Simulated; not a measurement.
# TiNCl (singlet): inputs that go wrong

3 inputs are run for TiNCl (singlet) as typed; the log has to tell whether the result can be used and what must change.

Program: an electronic-structure code, Gaussian basis. Level of theory: the settings change from run to run. These are calculated values, not measurements.

9 further runs of the same task are left out: 3 that didn't finish, 6 set aside as unsound or not needed. Runs told in other sessions of the task aren't counted.

## 1. What is computed

The geometry is a PBE0/def2-TZVP stationary point (not a proven minimum).

3 atoms, charge 0, spin multiplicity 1.

Atoms are counted from 1 here; the program's logs count them from 0.

Bond lengths: Ti1–N2 1.545 Å, Ti1–Cl3 2.275 Å. Angles: N2–Ti1–Cl3 118.0°.

## 2. Try 1

in.yaml reads:

```yaml
crystal:
  periodic: [false, false, false]
  atoms:
    - {symbol: Ti, position_ang: [0.000000, -0.356338, -0.660404]}
    - {symbol: N, position_ang: [0.000000, 0.806371, -1.677793]}
    - {symbol: Cl, position_ang: [0.000000, 0.162532, 1.554506]}
basis:
  gaussian: {orbitals: STO-3G}
correlation: {active_space: {window: {electrons: 2, orbitals: 2}}}
accuracy: high
magnetization: {spin_polarized: true, initial_magnetization: 0}
```

The run is started by

```
dft run in.yaml --threads 1 --pin off --events-out ev --progress --plain --max-ram 2393MiB
```

The log of the run:

```text
Error: invalid value for `correlation.active_space`: it starts from restricted Hartree–Fock orbitals; set hamiltonian.xc: hf without magnetization.spin_polarized
```

It took 0.03 s on 1 thread of Arm Neoverse V1, shared host.

What is wrong: The run was refused. An active space is asked on unrestricted orbitals. To mend it, drop spin_polarized: true.

## 3. Try 2

in.yaml reads:

```yaml
crystal:
  periodic: [false, false, false]
  atoms:
    - {symbol: Ti, position_ang: [0.000000, -0.356338, -0.660404]}
    - {symbol: N, position_ang: [0.000000, 0.806371, -1.677793]}
    - {symbol: Cl, position_ang: [0.000000, 0.162532, 1.554506]}
basis:
  gaussian: {orbitals: def2-SVPD, fitting: {mean_field: def2-universal-jkfit}}
correlation: {method: sc_nevpt2, electrons: valence, active_space: {window: {electrons: 30, orbitals: 14}}}
```

Same command.

The log of the run:

```text
Functional definition: HF
  name "HF"
  cite "Fock, Z. Phys. 61, 126 (1930) doi:10.1007/BF01340294"
  parent pbe
  exchange = exact_x
  correlation = 0
469 factors; integrals over basis functions are off by at most 1.8e-1 eV
mean field evaluation 1: about -37046.9188 eV, gradient 8.0e1 eV
mean field evaluation 2: about -36992.8135 eV, gradient 1.8e2 eV
mean field evaluation 4: about -37062.8703 eV, gradient 4.0e0 eV
mean field evaluation 8: about -37062.9680 eV, gradient 2.7e-1 eV
mean field evaluation 16: about -37055.8641 eV, gradient 3.1e0 eV
mean field -37062.97083125 eV, -1362.0390558646 hartree, gradient 4.3e-6 eV, S^2 0.000000; 0 other end points of the search recorded, 0 dependent functions left out; unrestricted orbitals would lower it
reference -37062.97083125 eV, -1362.0390558646 hartree; 23, 23 occupied and 58, 58 virtual orbitals, 469 factors
Error: 30 electrons in 14 orbitals form no window around the highest filled level of the reference
```

It took 1.5 s on 1 thread of Arm Neoverse V1, shared host.

What is wrong: The run stopped with an error. The active window can't be built from these electrons and orbitals. Fix: choose counts that fit the spin, the electrons and the basis.

## 4. Try 3

in.yaml reads:

```yaml
crystal:
  periodic: [false, false, false]
  atoms:
    - {symbol: Ti, position_ang: [0.000000, -0.673372, -1.247965]}
    - {symbol: N, position_ang: [0.000000, 1.523799, -3.170525]}
    - {symbol: Cl, position_ang: [0.000000, 0.307137, 2.937550]}
basis:
  gaussian: {orbitals: "6-31G*"}
magnetization: {spin_polarized: true, initial_magnetization: 0}
correlation: {method: ccsd, electrons: outside_noble_gas}
output: {forces: true}
```

Launched as before.

The log of the run:

```text
Functional definition: HF
  name "HF"
  cite "Fock, Z. Phys. 61, 126 (1930) doi:10.1007/BF01340294"
  parent pbe
  exchange = exact_x
  correlation = 0
667 factors; integrals over basis functions are off by at most 8.1e-4 eV
mean field evaluation 1: about -37009.4320 eV, gradient 6.2e1 eV
mean field evaluation 2: about -37009.4390 eV, gradient 6.3e1 eV
mean field evaluation 4: about -36409.2357 eV, gradient 2.9e2 eV
mean field evaluation 8: about -37051.9376 eV, gradient 1.2e1 eV
mean field evaluation 16: about -37059.6002 eV, gradient 5.5e-1 eV
mean field evaluation 32: about -37059.9604 eV, gradient 1.5e0 eV
mean field evaluation 64: about -37064.2724 eV, gradient 1.2e-1 eV
mean field evaluation 96: about -37064.2695 eV, gradient 1.1e-2 eV
mean field evaluation 128: about -37064.2705 eV, gradient 5.9e-4 eV
mean field evaluation 160: about -37064.2678 eV, gradient 9.8e-2 eV
mean field evaluation 192: about -37064.2725 eV, gradient 5.5e-4 eV
mean field evaluation 224: about -37066.8918 eV, gradient 1.1e-2 eV
mean field evaluation 256: about -37066.8940 eV, gradient 5.0e-3 eV
mean field evaluation 288: about -37066.8961 eV, gradient 1.3e-6 eV
mean field evaluation 320: about -37066.8969 eV, gradient 1.6e-1 eV
mean field evaluation 352: about -37066.8953 eV, gradient 5.0e-1 eV
mean field evaluation 384: about -37059.0034 eV, gradient 1.3e0 eV
mean field evaluation 416: about -37066.8769 eV, gradient 2.3e0 eV
mean field evaluation 448: about -37066.8917 eV, gradient 1.8e-2 eV
mean field evaluation 480: about -37066.8919 eV, gradient 9.1e-4 eV
mean field evaluation 512: about -37065.3600 eV, gradient 4.2e0 eV
mean field evaluation 544: about -37064.0510 eV, gradient 1.5e1 eV
mean field evaluation 576: about -37066.8961 eV, gradient 1.5e-6 eV
mean field evaluation 608: about -37066.2283 eV, gradient 8.7e-5 eV
mean field evaluation 640: about -37066.8957 eV, gradient 2.6e-2 eV
mean field evaluation 672: about -37066.8960 eV, gradient 1.6e-2 eV
mean field evaluation 704: about -37066.8959 eV, gradient 1.7e-1 eV
mean field evaluation 736: about -37066.8959 eV, gradient 1.5e-1 eV
Error: SIGTERM received: run cancelled behind 754 evaluations of the mean field
```

Run time: 79 s. Hardware: 1 thread of Arm Neoverse V1, shared host.

**Diagnosis.** The run was cut at its time limit. The coordinates are scaled by the bohr-ångström factor. The shortest distance is 2.92 Å, against 1.54 Å in the geometry of step 1. Fix: restore the coordinates in ångström.

## 5. Summary

| try | level | ended | cause | time |
| --- | --- | --- | --- | --- |
| 1 | CASSCF(2,2)/STO-3G | refused | an active space is asked on unrestricted orbitals | 0.03 s |
| 2 | NEVPT2(30,14)/def2-SVPD | stopped by an error | the active window can't be built from these electrons and orbitals | 1.5 s |
| 3 | CCSD on UHF/6-31G* | cut at its time limit | the coordinates are scaled by the bohr-ångström factor | 79 s |

1 refused, 1 stopped by an error, 1 cut at its time limit.
